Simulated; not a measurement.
**GaAs+ (doublet): inputs that go wrong at distance Ga1–As2 = 2.585 Å**

3 inputs are run for GaAs+ (doublet) as typed; the log has to tell whether the result can be used and what must change.

The runs use an electronic-structure code, Gaussian basis; the settings change from run to run.

25 further runs of the same task are left out: 2 for a known fault of the program, 20 that didn't finish, 3 set aside as unsound or not needed. Runs told in other sessions of the task aren't counted.

## (1) The system

The geometry derives from a PBE0/def2-TZVP stationary point (not a proven minimum). One bond is set to the value named and the two fragments are kept rigid. No spin-orbit coupling is included. The filled d shell of Ga, As may be among the frozen orbitals whatever the setting's name suggests.

2 atoms, charge 1, spin multiplicity 2.

Atoms are counted from 1 here; the program's logs count them from 0.

Bond lengths: Ga1–As2 2.585 Å.

## (2) Attempt 1

The input, in.yaml:

```yaml
crystal:
  periodic: [false, false, false]
  atoms:
    - {symbol: Ga, position_ang: [0.000000, 0.000000, 0.000000]}
    - {symbol: As, position_ang: [0.000000, 0.000000, 2.585100]}
basis:
  gaussian: {orbitals: cc-pVDZ}
total_charge: 1
magnetization: {spin_polarized: false, initial_magnetization: 1}
correlation: {method: fic_mrcisd_q, electrons: outside_noble_gas, active_space: {window: {electrons: 7, orbitals: 2}}}
```

Run with:

```console
> dft run in.yaml --threads 1 --pin off --events-out ev --progress --plain --max-ram 2393MiB
```

The program printed:

```text
Functional definition: HF
  name "HF"
  cite "Fock, Z. Phys. 61, 126 (1930) doi:10.1007/BF01340294"
  parent pbe
  exchange = exact_x
  correlation = 0
650 factors; integrals over basis functions are off by at most 6.9e-4 eV
mean field evaluation 1: about -113117.6869 eV, gradient 1.6e1 eV
mean field evaluation 2: about -113117.6888 eV, gradient 1.6e1 eV
mean field evaluation 4: about -113119.3116 eV, gradient 2.0e0 eV
mean field evaluation 8: about -113119.4047 eV, gradient 6.6e-4 eV
mean field evaluation 16: about -113119.4173 eV, gradient 3.6e-1 eV
mean field evaluation 32: about -113119.6199 eV, gradient 1.1e-1 eV
mean field evaluation 64: about -113119.6206 eV, gradient 2.7e-2 eV
mean field evaluation 96: about -113119.4047 eV, gradient 7.9e-7 eV
mean field evaluation 128: about -113119.4146 eV, gradient 1.1e0 eV
mean field evaluation 160: about -113119.0805 eV, gradient 5.2e0 eV
mean field evaluation 192: about -113119.6119 eV, gradient 5.4e-1 eV
mean field evaluation 224: about -113119.6196 eV, gradient 2.7e-2 eV
mean field -113119.85320526 eV, -4157.0779299028 hartree, gradient 2.4e-6 eV, S^2 0.750000; 20 other end points of the search recorded, 0 dependent functions left out
reference -113119.84893383 eV, -4157.0777729307 hartree; 32, 31 occupied and 22, 23 virtual orbitals, 650 factors
Error: 7 electrons in 2 orbitals form no window around the highest filled level of the reference
```

Run time: 9.5 s. Hardware: 1 thread of Arm Neoverse V2, shared host.

What is wrong: The run stopped with an error. The active window can't be built from these electrons and orbitals. Cure: choose counts that fit the spin, the electrons and the basis.

## (3) Attempt 2

The input, in.yaml:

```yaml
crystal:
  periodic: [false, false, false]
  atoms:
    - {symbol: Ga, position_ang: [0.000000, 0.000000, 0.000000]}
    - {symbol: As, position_ang: [0.000000, 0.000000, 2.585100]}
basis:
  gaussian: {orbitals: cc-pVDZ}
total_charge: 1
magnetization: {spin_polarized: false, initial_magnetization: 1}
correlation: {method: fic_mrcisd_q, electrons: outside_noble_gas, active_space: {window: {electrons: 3, orbitals: 3}, states: [{multiplicity: 2, irrep: E1u, weights: [1]}]}}
```

Launched as before.

The program printed:

```text
Functional definition: HF
  name "HF"
  cite "Fock, Z. Phys. 61, 126 (1930) doi:10.1007/BF01340294"
  parent pbe
  exchange = exact_x
  correlation = 0
1046 factors; integrals over basis functions are off by at most 1.4e-7 eV
mean field evaluation 1: about -113117.6559 eV, gradient 1.6e1 eV
mean field evaluation 2: about -113117.6855 eV, gradient 1.6e1 eV
mean field evaluation 4: about -113119.3115 eV, gradient 2.0e0 eV
mean field evaluation 8: about -113119.4038 eV, gradient 2.3e-1 eV
mean field evaluation 16: about -113119.4047 eV, gradient 2.6e-3 eV
mean field evaluation 32: about -113119.8532 eV, gradient 2.0e-2 eV
mean field evaluation 64: about -113119.8256 eV, gradient 1.5e0 eV
mean field evaluation 96: about -113118.4724 eV, gradient 1.0e1 eV
mean field evaluation 128: about -113119.3896 eV, gradient 1.1e0 eV
mean field evaluation 160: about -113114.2629 eV, gradient 2.7e0 eV
mean field evaluation 192: about -113119.6664 eV, gradient 1.9e0 eV
mean field evaluation 224: about -113119.8490 eV, gradient 2.4e-2 eV
mean field evaluation 256: about -113119.6204 eV, gradient 1.0e-1 eV
mean field evaluation 288: about -113119.3650 eV, gradient 9.5e-1 eV
mean field evaluation 320: about -113119.5900 eV, gradient 3.3e-1 eV
mean field -113119.85325703 eV, -4157.0779318056 hartree, gradient 1.7e-6 eV, S^2 0.750000; 19 other end points of the search recorded, 0 dependent functions left out
reference -113119.84898627 eV, -4157.0777748577 hartree; 32, 31 occupied and 22, 23 virtual orbitals, 1046 factors
Error: the irrep E1u is not accepted for these orbitals, which take A1, B1, B2, A2, or 1 to 4
```

Run time: 12 s. Hardware: 1 thread of Arm Neoverse V2, shared host.

What is wrong: The run stopped with an error. The symmetry label isn't among those of the (sub)group in which the program labels its orbitals. Fix: name an irrep that the log lists.

## (4) Attempt 3

The input, in.yaml:

```yaml
crystal:
  periodic: [false, false, false]
  atoms:
    - {symbol: Ga, position_ang: [0.000000, 0.000000, 0.000000]}
    - {symbol: As, position_ang: [0.000000, 0.000000, 4.885063]}
basis:
  gaussian: {orbitals: def2-SVP}
total_charge: 1
magnetization: {spin_polarized: false, initial_magnetization: 1}
correlation: {method: ccsd_t, electrons: outside_noble_gas, diis_vectors: 12}
```

Launched as before.

The program printed, cut to the lines that bear on the results:

```text
Functional definition: HF
  name "HF"
  cite "Fock, Z. Phys. 61, 126 (1930) doi:10.1007/BF01340294"
  parent pbe
[...]
632 factors; integrals over basis functions are off by at most 9.1e-5 eV
[...]
mean field -113107.05389886 eV, -4156.6075640684 hartree, gradient 1.9e-6 eV, S^2 0.750000; 15 other end points of the search recorded, 0 dependent functions left out
[...]
determinant -113107.05389886 eV, -4156.6075640684 hartree, with singles and doubles -113110.40025054 eV, -4156.7305402243 hartree
determinant -113106.81860937 eV, -4156.5989173391 hartree, with singles and doubles -113110.18526014 eV, -4156.7226394730 hartree
determinant -113106.63671607 eV, -4156.5922328837 hartree, with singles and doubles -113110.16234006 eV, -4156.7217971755 hartree
determinant -113107.05389886 eV, -4156.6075640684 hartree, with singles and doubles -113110.44659690 eV, -4156.7322434218 hartree
determinant -113106.81860937 eV, -4156.5989173391 hartree, with singles and doubles -113110.27111291 eV, -4156.7257945041 hartree
determinant -113106.63671607 eV, -4156.5922328837 hartree, with singles and doubles -113110.17000658 eV, -4156.7220789150 hartree
unrestricted determinant -113108.40258520 eV, -4156.6571273772 hartree, S^2 1.7794
28 core orbitals not correlated: weight in the atoms' cores, before any rotation towards them, 1.000 or more for the frozen orbitals, at most 0.000 for the correlated occupied ones
reference -113107.05389886 eV, -4156.6075640684 hartree; 4, 3 occupied and 32, 33 virtual orbitals, 632 factors
second order -2.38095015 eV of doubles, -0.06007372 eV of singles
cycle   1  -3.39269915 eV  change   -1.1e-6 eV  update   2.2e-6
cycle   2  -3.39270064 eV  change   -1.5e-6 eV  update   1.9e-6
perturbative correction -0.09481736 eV, -0.0034844736 hartree
Total energy: -113110.54141686 eV, -4156.7357279908 hartree
```

Run time: 24 s. Hardware: 1 thread of Arm Neoverse V2, shared host.

Diagnosis: The run converged, which proves nothing about the input. The coordinates are scaled by the bohr-ångström factor. The shortest distance is 4.89 Å, against 2.59 Å in the geometry of step 1. Its energy belongs to another geometry. Cure: restore the coordinates in ångström.

## (5) Summary

| attempt | level | ended | cause | time |
| --- | --- | --- | --- | --- |
| 1 | MRCISD+Q(7,2)/cc-pVDZ | stopped by an error | the active window can't be built from these electrons and orbitals | 9.5 s |
| 2 | MRCISD+Q(3,3)/cc-pVDZ | stopped by an error | the symmetry label isn't among those of the (sub)group in which the program labels its orbitals | 12 s |
| 3 | CCSD(T) on ROHF/def2-SVP | converged | the coordinates are scaled by the bohr-ångström factor | 24 s |

2 stopped by an error, 1 converged. The input that converges on a wrong geometry or spin is the dangerous one: no error points at it, so geometry and ⟨S²⟩ have to be checked.
